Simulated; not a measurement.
**C6H7NO: a spread of methods and bases**

How do the results and run time of C6H7NO respond when the settings are drawn wide?

Program: an electronic-structure code, Gaussian basis. Level of theory: the settings change from run to run. These are calculated values, not measurements.

**What is known from experiment.**

The free molecule has two planar-frame conformers that differ in the orientation of the OH group, called cis and trans in [1] and syn and anti in [2]. Fourier-transform microwave spectroscopy, on vapour of the heated compound expanded with neon through a pulsed nozzle, gives the vibrational ground-state rotational constants $A = 3734.930 \pm 0.014$, $B = 1823.2095 \pm 0.0064$ and $C = 1226.493 \pm 0.011$ MHz for cis, and $A = 3730.1676 \pm 0.0014$, $B = 1828.25774 \pm 0.00058$ and $C = 1228.1948 \pm 0.0010$ MHz for trans [1]. The $^{14}$N quadrupole coupling constants $\chi_{aa}$, $\chi_{bb}$ and $\chi_{cc}$ are $2.2776 \pm 0.0034$, $1.951$ and $-4.228$ MHz for cis, and $2.2666 \pm 0.0015$, $1.987$ and $-4.254$ MHz for trans [1]. They are nearly the same in the two forms, whereas the dipole moment tells them apart clearly. Stark shifts give $\mu_a = 1.7718 \pm 0.0065$ D and $\mu_b = 1.517 \pm 0.010$ D for cis, and $\mu_a = 0.5563 \pm 0.0017$ D and $\mu_b = 0.5375 \pm 0.0032$ D for trans [1]. The totals, $2.333 \pm 0.011$ D and $0.7735 \pm 0.0034$ D, are the resultants of these two components; earlier experimental values quoted beside them, $2.3 \pm 0.2$ D and $0.7 \pm 0.1$ D, agree [1].

The $S_1 \leftarrow S_0$ band origins lie at $34106.8$ cm$^{-1}$ for syn and $34473.3$ cm$^{-1}$ for anti in the 1+1 REMPI spectrum of a molecular beam [2], a separation of $366.5$ cm$^{-1}$. Against a static calculation, zero-point motion lowers the rotational constants by roughly one percent or less, and the band origins lie below the vertical excitation energies because the geometry relaxes in $S_1$. Conformer-resolved REMPI on an electrostatically deflected beam gives vibrational intervals in $S_1$, measured from each origin. Bands at $217$ cm$^{-1}$ (syn) and $227$ cm$^{-1}$ (anti) are tentatively assigned to an out-of-plane bend of the aromatic ring, on the basis of comparison with published theory [2]. The OH wag is tentatively placed at $322$ cm$^{-1}$ for syn and at $314$ cm$^{-1}$ for anti, with NH$_2$ torsion as the alternative that theory leaves open, and its overtone, also tentatively, at $639$ cm$^{-1}$ for syn [2]. In the ground state the order of the conformers is reversed, with the OH wag at $307$ cm$^{-1}$ (syn) and $316$ cm$^{-1}$ (anti) in earlier IR–UV double-resonance work quoted in [2]. Syn bands at $424$ and $732$ cm$^{-1}$ are assigned to the $0 \rightarrow 2$ and $0 \rightarrow 3$ transitions of the NH$_2$ wag, in line with previous experiments and calculations [2]. As $S_1$ levels these two assignments are doubtful: in the related molecule aniline the $0 \rightarrow 2$ interval is much larger in $S_1$ than in the ground state, and a change by three quanta from the lowest level is symmetry-forbidden in the electronic spectrum if the molecule is planar on average.

Sources

[1] "Precise dipole moments and quadrupole coupling constants of the cis and trans conformers of 3-aminophenol: Determination of the absolute conformation" (2007, arXiv:0708.0282)
[2] "Single-Color Isomer-Resolved Spectroscopy" (2022, doi:10.1021/acs.jpca.2c02277)

The runs below aren't set against these values.

### 1 The molecule

An earlier PBE0-D4 in a triple-zeta def2 set relaxation fixed the geometry.

SMILES `Nc1cccc(O)c1`, 15 atoms, charge 0, spin multiplicity 1.

Atoms are counted from 1 here; the program's logs count them from 0.

Bond lengths: N1–C2 1.384 Å, N1–H9 1.006 Å, N1–H10 1.006 Å, C2–C3 1.398 Å, C2–C8 1.393 Å, C3–C4 1.382 Å, C3–H11 1.084 Å, C4–C5 1.387 Å, C4–H12 1.084 Å, C5–C6 1.390 Å, C5–H13 1.085 Å, C6–O7 1.357 Å, C6–C8 1.386 Å, O7–H14 0.961 Å, C8–H15 1.084 Å. Angles: C2–N1–H9 115.7°, C2–N1–H10 115.5°, H9–N1–H10 112.7°, N1–C2–C3 120.5°, N1–C2–C8 120.3°, C3–C2–C8 119.2°, C2–C3–C4 119.8°, C2–C3–H11 119.8°, C4–C3–H11 120.4°, C3–C4–C5 121.4°, C3–C4–H12 119.3°, C5–C4–H12 119.3°, C4–C5–C6 118.6°, C4–C5–H13 120.9°, C6–C5–H13 120.5°, C5–C6–O7 122.2°, C5–C6–C8 120.8°, O7–C6–C8 117.0° and more.

### 2 HSE06/def2-TZVPP

This run has multiplicity 3, D4 dispersion.

in.yaml reads:

```yaml
crystal:
  periodic: [false, false, false]
  atoms:
    - {symbol: N, position_ang: [0.952918, 1.327585, 1.885806]}
    - {symbol: C, position_ang: [0.495675, 0.528305, 0.853089]}
    - {symbol: C, position_ang: [1.102107, -0.703365, 0.587702]}
    - {symbol: C, position_ang: [0.598703, -1.514832, -0.411016]}
    - {symbol: C, position_ang: [-0.502343, -1.135423, -1.163494]}
    - {symbol: C, position_ang: [-1.101417, 0.090374, -0.895942]}
    - {symbol: O, position_ang: [-2.180549, 0.534421, -1.589478]}
    - {symbol: C, position_ang: [-0.610327, 0.917353, 0.101543]}
    - {symbol: H, position_ang: [0.714713, 2.303107, 1.820409]}
    - {symbol: H, position_ang: [1.910410, 1.178740, 2.157031]}
    - {symbol: H, position_ang: [1.960583, -1.018483, 1.170311]}
    - {symbol: H, position_ang: [1.075388, -2.467881, -0.611267]}
    - {symbol: H, position_ang: [-0.890036, -1.778948, -1.946443]}
    - {symbol: H, position_ang: [-2.421362, -0.125373, -2.245257]}
    - {symbol: H, position_ang: [-1.104462, 1.864419, 0.287006]}
basis:
  gaussian: {orbitals: def2-TZVPP}
magnetization: {spin_polarized: true, initial_magnetization: 2}
hamiltonian: {xc: {name: HSE06}, dispersion: d4}
output: {forces: true}
```

Started as:

```sh
> dft run in.yaml --threads 2 --pin off --events-out ev --progress --plain --max-ram 32768MiB --backend cuda --devices 0, --max-vram 18GiB
```

Standard output (excerpt; [...] marks lines left out):

```text
Functional definition: HSE06
  name "HSE06"
  cite "Heyd, Scuseria & Ernzerhof, J. Chem. Phys. 118, 8207 (2003) doi:10.1063/1.1564060"
  cite "Krukau, Vydrov, Izmaylov & Scuseria, J. Chem. Phys. 125, 224106 (2006) doi:10.1063/1.2404663"
  cite "Heyd & Scuseria, J. Chem. Phys. 120, 7274 (2004) doi:10.1063/1.1668634"
  cite "Ernzerhof & Perdew, J. Chem. Phys. 109, 3313 (1998) doi:10.1063/1.476928"
  cite "Perdew, Burke & Ernzerhof, Phys. Rev. Lett. 77, 3865 (1996) doi:10.1103/PhysRevLett.77.3865"
  parent pbe
[...]
  # The whole range is PBE's own exchange, as in plane waves. The composition of these papers is wPBEh.
[...]
1799 factors; their error is unknown
132 factors; integrals over basis functions are off by at most 2.5e-7 eV
[...]
mean field -9861.18207033 eV, -362.3917569354 hartree, gradient 1.6e-5 eV, S^2 2.030843; 6 other end points of the search recorded, 0 dependent functions left out
[...]
reference -9861.18211473 eV, -362.3917585669 hartree; 30, 28 occupied and 316, 318 virtual orbitals, 1799 factors
Total energy: -9861.49079978 eV, -362.4031025333 hartree
Atom 0 at     0.952918     1.327585     1.885806 Å, force    -0.304098    -0.195519    -0.781623 eV/Å
Atom 1 at     0.495675     0.528305     0.853089 Å, force     2.867384    -0.989786     2.080417 eV/Å
Atom 2 at     1.102107    -0.703365     0.587702 Å, force    -0.075169    -0.562184    -0.433175 eV/Å
Atom 3 at     0.598703    -1.514832    -0.411016 Å, force     3.523543    -1.482133     2.201211 eV/Å
Atom 4 at    -0.502343    -1.135423    -1.163494 Å, force    -2.596692     0.834436    -1.819442 eV/Å
Atom 5 at    -1.101417     0.090374    -0.895942 Å, force    -0.208273     1.027715     0.423563 eV/Å
Atom 6 at    -2.180549     0.534421    -1.589478 Å, force     0.074150    -0.172088    -0.045293 eV/Å
Atom 7 at    -0.610327     0.917353     0.101543 Å, force    -3.178469     1.317193    -1.929106 eV/Å
Atom 8 at     0.714713     2.303107     1.820409 Å, force    -0.096243     0.192563     0.030304 eV/Å
Atom 9 at     1.910410     1.178740     2.157031 Å, force     0.052362    -0.095700     0.167886 eV/Å
Atom 10 at     1.960583    -1.018483     1.170311 Å, force     0.000816    -0.017012    -0.001837 eV/Å
Atom 11 at     1.075388    -2.467881    -0.611267 Å, force     0.000585     0.101043     0.059394 eV/Å
Atom 12 at    -0.890036    -1.778948    -1.946443 Å, force    -0.060787     0.062055     0.013936 eV/Å
Atom 13 at    -2.421362    -0.125373    -2.245257 Å, force     0.031913     0.053202     0.060634 eV/Å
Atom 14 at    -1.104462     1.864419     0.287006 Å, force    -0.031023    -0.073786    -0.026869 eV/Å
Dipole moment:     0.253165     0.174436     0.093511 e Å
```

Wall time 28 s (1 × H100 (card shared with other runs) with 2 threads of AMD EPYC 7R13, shared host); peak host memory 0.97 GiB.

Largest force 4.411 eV/Å, dipole 1.54 D, ⟨S²⟩ 2.031.

### 3 SVWN5/x2c-TZVPPall

Options: multiplicity 3, high accuracy.

in.yaml: that of step 2 with these lines changed.

```diff
@@ -19,5 +19,6 @@
 basis:
-  gaussian: {orbitals: def2-TZVPP}
+  gaussian: {orbitals: x2c-TZVPPall}
 magnetization: {spin_polarized: true, initial_magnetization: 2}
-hamiltonian: {xc: {name: HSE06}, dispersion: d4}
+hamiltonian: {xc: {name: SVWN5}}
+accuracy: high
 output: {forces: true}
```

Same command.

Standard output (excerpt; [...] marks lines left out):

```text
Functional definition: SVWN5
  name "SVWN5"
  cite "Dirac, Proc. Camb. Phil. Soc. 26, 376 (1930) doi:10.1017/S0305004100016108"
  cite "Slater, Phys. Rev. 81, 385 (1951) doi:10.1103/PhysRev.81.385"
  cite "Vosko, Wilk & Nusair, Can. J. Phys. 58, 1200 (1980) doi:10.1139/p80-159"
[...]
6250 factors; integrals over basis functions are off by at most 5.6e-8 eV
[...]
mean field -9793.46575342 eV, -359.9032281885 hartree, gradient 8.5e-8 eV, S^2 2.004221; 8 other end points of the search recorded, 0 dependent functions left out
[...]
reference -9793.46575752 eV, -359.9032283392 hartree; 30, 28 occupied and 316, 318 virtual orbitals, 6250 factors
Total energy: -9793.46575752 eV, -359.9032283392 hartree
Relativity: scalar
Atom 0 at     0.952918     1.327585     1.885806 Å, force    -0.611947    -0.852359    -1.133902 eV/Å
[...]
Atom 5 at    -1.101417     0.090374    -0.895942 Å, force    -0.308957     1.076393     0.338847 eV/Å
Atom 6 at    -2.180549     0.534421    -1.589478 Å, force     0.542931     0.202217     0.633707 eV/Å
Atom 7 at    -0.610327     0.917353     0.101543 Å, force    -2.287780     0.914303    -1.422411 eV/Å
Atom 8 at     0.714713     2.303107     1.820409 Å, force    -0.300516     0.785426    -0.017437 eV/Å
Atom 9 at     1.910410     1.178740     2.157031 Å, force     0.582892    -0.232916     0.355195 eV/Å
Atom 10 at     1.960583    -1.018483     1.170311 Å, force     0.281546    -0.110066     0.200861 eV/Å
Atom 11 at     1.075388    -2.467881    -0.611267 Å, force     0.139979    -0.184833    -0.001687 eV/Å
Atom 12 at    -0.890036    -1.778948    -1.946443 Å, force    -0.198687    -0.154357    -0.241562 eV/Å
Atom 13 at    -2.421362    -0.125373    -2.245257 Å, force    -0.133784    -0.475071    -0.442905 eV/Å
Atom 14 at    -1.104462     1.864419     0.287006 Å, force    -0.192721     0.227708     0.041219 eV/Å
Dipole moment:     0.254926     0.170521     0.107335 e Å
```

It took 20 s on 1 × H100 (card shared with other runs) with 2 threads of AMD EPYC 7R13, shared host; peak host memory 1.5 GiB.

Largest force 3.232 eV/Å, dipole 1.56 D, ⟨S²⟩ 2.004.

### 4 wB97/pcseg-2

This run has a grid of angular degree 11.

in.yaml: that of step 3 with these lines changed.

```diff
@@ -19,6 +19,4 @@
 basis:
-  gaussian: {orbitals: x2c-TZVPPall}
-magnetization: {spin_polarized: true, initial_magnetization: 2}
-hamiltonian: {xc: {name: SVWN5}}
-accuracy: high
+  gaussian: {orbitals: pcseg-2, final_grid: {core_spheres: 5, valence_spheres: 4, degree: 11}}
+hamiltonian: {xc: {name: wB97}}
 output: {forces: true}
```

The command is unchanged.

Standard output (excerpt; [...] marks lines left out):

```text
Functional definition: wB97
  name "wB97"
  cite "Chai & Head-Gordon, J. Chem. Phys. 128, 084106 (2008) doi:10.1063/1.2834918"
  cite "Becke, J. Chem. Phys. 107, 8554 (1997) doi:10.1063/1.475007"
[...]
  # The coefficients of nought are those of the uniform gas.
[...]
      + integral(e_c_pw_opposite_spin*poly(b97_u_opposite, 1, cos1, cos2, cos3, cos4))
1630 factors; their error is unknown
537 factors; integrals over basis functions are off by at most 2.3e-5 eV
[...]
mean field -9874.93296279 eV, -362.8970929126 hartree, gradient 3.2e-5 eV, S^2 0.000000; 0 other end points of the search recorded, 0 dependent functions left out
[...]
reference -9874.93295272 eV, -362.8970925426 hartree; 29, 29 occupied and 309, 309 virtual orbitals, 1630 factors
Total energy: -9874.93295272 eV, -362.8970925426 hartree
[...]
Atom 5 at    -1.101417     0.090374    -0.895942 Å, force     0.181335    -0.111627     0.077880 eV/Å
Atom 6 at    -2.180549     0.534421    -1.589478 Å, force    -0.192510    -0.046200    -0.197019 eV/Å
Atom 7 at    -0.610327     0.917353     0.101543 Å, force     0.023582     0.124492     0.090356 eV/Å
Atom 8 at     0.714713     2.303107     1.820409 Å, force     0.016397    -0.020087     0.036937 eV/Å
Atom 9 at     1.910410     1.178740     2.157031 Å, force    -0.072509     0.004314     0.008106 eV/Å
Atom 10 at     1.960583    -1.018483     1.170311 Å, force    -0.024470     0.082121     0.034253 eV/Å
Atom 11 at     1.075388    -2.467881    -0.611267 Å, force     0.008728     0.004507     0.015658 eV/Å
Atom 12 at    -0.890036    -1.778948    -1.946443 Å, force     0.000923     0.015184     0.018184 eV/Å
Atom 13 at    -2.421362    -0.125373    -2.245257 Å, force    -0.046066     0.092856     0.019802 eV/Å
Atom 14 at    -1.104462     1.864419     0.287006 Å, force    -0.022304    -0.015181    -0.026003 eV/Å
Dipole moment:     0.241764     0.000040    -0.072761 e Å
```

Run time: 7 s. Hardware: 1 × H100 (card shared with other runs) with 2 threads of AMD EPYC 7R13, shared host; peak host memory 0.88 GiB.

Largest force 0.347 eV/Å, dipole 1.21 D.

### 5 B97/aug-cc-pVTZ

in.yaml: that of step 4 with these lines changed.

```diff
@@ -19,4 +19,4 @@
 basis:
-  gaussian: {orbitals: pcseg-2, final_grid: {core_spheres: 5, valence_spheres: 4, degree: 11}}
-hamiltonian: {xc: {name: wB97}}
+  gaussian: {orbitals: aug-cc-pVTZ}
+hamiltonian: {xc: {name: B97}}
 output: {forces: true}
```

Launched as before.

Standard output (excerpt; [...] marks lines left out):

```text
Functional definition: B97
  name "B97"
  cite "Becke, J. Chem. Phys. 107, 8554 (1997) doi:10.1063/1.475007"
[...]
      + integral(e_c_pw_opposite_spin*poly(b97_u_opposite, cos0, cos1, cos2))
2054 factors; their error is unknown
[...]
mean field -9873.41432569 eV, -362.8412840285 hartree, gradient 3.1e-5 eV, S^2 0.000000; 0 other end points of the search recorded, 0 dependent functions left out
[...]
reference -9873.41437492 eV, -362.8412858379 hartree; 29, 29 occupied and 500, 500 virtual orbitals, 2054 factors
Total energy: -9873.41437492 eV, -362.8412858379 hartree
Atom 0 at     0.952918     1.327585     1.885806 Å, force     0.083851     0.175804     0.279380 eV/Å
Atom 1 at     0.495675     0.528305     0.853089 Å, force    -0.000715    -0.033652    -0.039441 eV/Å
Atom 2 at     1.102107    -0.703365     0.587702 Å, force     0.249354    -0.093930     0.169694 eV/Å
[...]
Atom 5 at    -1.101417     0.090374    -0.895942 Å, force     0.032959    -0.024234     0.015074 eV/Å
Atom 6 at    -2.180549     0.534421    -1.589478 Å, force    -0.321413     0.126420    -0.209667 eV/Å
Atom 7 at    -0.610327     0.917353     0.101543 Å, force    -0.144358     0.273839     0.051403 eV/Å
Atom 8 at     0.714713     2.303107     1.820409 Å, force     0.010654     0.078491     0.023317 eV/Å
Atom 9 at     1.910410     1.178740     2.157031 Å, force     0.067591     0.023423     0.038582 eV/Å
Atom 10 at     1.960583    -1.018483     1.170311 Å, force     0.011685    -0.009777     0.005308 eV/Å
Atom 11 at     1.075388    -2.467881    -0.611267 Å, force     0.005747    -0.013828    -0.003406 eV/Å
Atom 12 at    -0.890036    -1.778948    -1.946443 Å, force    -0.003501    -0.008679    -0.008355 eV/Å
Atom 13 at    -2.421362    -0.125373    -2.245257 Å, force    -0.040567     0.004596    -0.034369 eV/Å
Atom 14 at    -1.104462     1.864419     0.287006 Å, force    -0.004659     0.014195     0.006807 eV/Å
Dipole moment:     0.223367     0.028650    -0.053758 e Å
```

Run time: 11 s. Hardware: 1 × H100 (card shared with other runs) with 2 threads of AMD EPYC 7R13, shared host; peak host memory 1.2 GiB.

Largest force 0.404 eV/Å, dipole 1.11 D.

### 6 CAM-B3LYP/aug-cc-pVDZ

This run has a grid of angular degree 23, D3(BJ) dispersion.

in.yaml: that of step 5 with these lines changed.

```diff
@@ -19,4 +19,4 @@
 basis:
-  gaussian: {orbitals: aug-cc-pVTZ}
-hamiltonian: {xc: {name: B97}}
+  gaussian: {orbitals: aug-cc-pVDZ, final_grid: {core_spheres: 8, valence_spheres: 7, degree: 23}}
+hamiltonian: {xc: {name: CAM-B3LYP}, dispersion: d3bj}
 output: {forces: true}
```

Started as:

```sh
> dft run in.yaml --threads 2 --pin off --events-out ev --progress --plain --max-ram 32768MiB --backend cpu
```

Standard output (excerpt; [...] marks lines left out):

```text
Functional definition: CAM-B3LYP
  name "CAM-B3LYP"
  cite "Yanai, Tew & Handy, Chem. Phys. Lett. 393, 51 (2004) doi:10.1016/j.cplett.2004.06.011"
  cite "Iikura, Tsuneda, Yanai & Hirao, J. Chem. Phys. 115, 3540 (2001) doi:10.1063/1.1383587"
  cite "Becke, Phys. Rev. A 38, 3098 (1988) doi:10.1103/PhysRevA.38.3098"
  cite "Lee, Yang & Parr, Phys. Rev. B 37, 785 (1988) doi:10.1103/PhysRevB.37.785"
  cite "Vosko, Wilk & Nusair, Can. J. Phys. 58, 1200 (1980) doi:10.1139/p80-159"
[...]
  # Exact exchange under (alpha + beta erf(omega r))/r, Becke's under what is left of 1/r.
[...]
2215 factors; their error is unknown
1116 factors; integrals over basis functions are off by at most 4.4e-6 eV
[...]
mean field -9869.42529169 eV, -362.6946897328 hartree, gradient 2.3e-5 eV, S^2 0.000000; 0 other end points of the search recorded, 0 dependent functions left out
[...]
Atom 5 at    -1.101417     0.090374    -0.895942 Å, force     0.163710    -0.045048     0.115478 eV/Å
Atom 6 at    -2.180549     0.534421    -1.589478 Å, force    -0.240871     0.131568    -0.131747 eV/Å
Atom 7 at    -0.610327     0.917353     0.101543 Å, force    -0.032102     0.097972     0.027041 eV/Å
Atom 8 at     0.714713     2.303107     1.820409 Å, force    -0.039166     0.171353     0.025020 eV/Å
Atom 9 at     1.910410     1.178740     2.157031 Å, force     0.157385    -0.016048     0.080317 eV/Å
Atom 10 at     1.960583    -1.018483     1.170311 Å, force     0.150838    -0.059544     0.104889 eV/Å
Atom 11 at     1.075388    -2.467881    -0.611267 Å, force     0.086813    -0.179993    -0.038325 eV/Å
Atom 12 at    -0.890036    -1.778948    -1.946443 Å, force    -0.065561    -0.117287    -0.136039 eV/Å
Atom 13 at    -2.421362    -0.125373    -2.245257 Å, force    -0.091081    -0.035888    -0.106396 eV/Å
Atom 14 at    -1.104462     1.864419     0.287006 Å, force    -0.094369     0.165894     0.031941 eV/Å
Dipole moment:     0.239184     0.007719    -0.063442 e Å
```

It took 14 s on 2 threads of AMD EPYC 7R13, shared host; peak memory 1.4 GiB.

Largest force 0.304 eV/Å, dipole 1.19 D.

### 7 B3LYP/def2-TZVP

This run has relativity set to none.

in.yaml: that of step 6 with these lines changed.

```diff
@@ -19,4 +19,4 @@
 basis:
-  gaussian: {orbitals: aug-cc-pVDZ, final_grid: {core_spheres: 8, valence_spheres: 7, degree: 23}}
-hamiltonian: {xc: {name: CAM-B3LYP}, dispersion: d3bj}
+  gaussian: {orbitals: def2-TZVP}
+hamiltonian: {xc: {name: B3LYP}, pseudopotentials: {relativity: none}}
 output: {forces: true}
```

Started as:

```sh
> dft run in.yaml --threads 2 --pin off --events-out ev --progress --plain --max-ram 32768MiB --backend cuda --devices 0, --max-vram 18GiB
```

Standard output (excerpt; [...] marks lines left out):

```text
Functional definition: B3LYP
  name "B3LYP"
  cite "Stephens, Devlin, Chabalowski & Frisch, J. Phys. Chem. 98, 11623 (1994) doi:10.1021/j100096a001"
  cite "Becke, Phys. Rev. A 38, 3098 (1988) doi:10.1103/PhysRevA.38.3098"
  cite "Lee, Yang & Parr, Phys. Rev. B 37, 785 (1988) doi:10.1103/PhysRevB.37.785"
  cite "Vosko, Wilk & Nusair, Can. J. Phys. 58, 1200 (1980) doi:10.1139/p80-159"
[...]
1694 factors; their error is unknown
[...]
mean field -9877.04294220 eV, -362.9746332256 hartree, gradient 2.2e-5 eV, S^2 0.000000; 0 other end points of the search recorded, 0 dependent functions left out
[...]
reference -9877.04322866 eV, -362.9746437531 hartree; 29, 29 occupied and 261, 261 virtual orbitals, 1694 factors
Total energy: -9877.04322866 eV, -362.9746437531 hartree
Atom 0 at     0.952918     1.327585     1.885806 Å, force     0.084960     0.142319     0.189199 eV/Å
[...]
Atom 5 at    -1.101417     0.090374    -0.895942 Å, force     0.158348    -0.038840     0.118692 eV/Å
Atom 6 at    -2.180549     0.534421    -1.589478 Å, force    -0.262380     0.162146    -0.132728 eV/Å
Atom 7 at    -0.610327     0.917353     0.101543 Å, force    -0.091938     0.161768     0.025235 eV/Å
Atom 8 at     0.714713     2.303107     1.820409 Å, force     0.002156     0.056130     0.026724 eV/Å
Atom 9 at     1.910410     1.178740     2.157031 Å, force     0.045483     0.015533     0.039706 eV/Å
Atom 10 at     1.960583    -1.018483     1.170311 Å, force    -0.028337     0.008579    -0.020167 eV/Å
Atom 11 at     1.075388    -2.467881    -0.611267 Å, force    -0.016700     0.031941     0.005937 eV/Å
Atom 12 at    -0.890036    -1.778948    -1.946443 Å, force     0.012795     0.022439     0.026372 eV/Å
Atom 13 at    -2.421362    -0.125373    -2.245257 Å, force    -0.087985    -0.059600    -0.119394 eV/Å
Atom 14 at    -1.104462     1.864419     0.287006 Å, force     0.017802    -0.031051    -0.004021 eV/Å
Dipole moment:     0.231262     0.027563    -0.058073 e Å
```

Wall time 8 s (1 × H100 (card shared with other runs) with 2 threads of AMD EPYC 7R13, shared host); peak host memory 0.9 GiB.

Largest force 0.336 eV/Å, dipole 1.15 D.

[end of part 1 of 2]
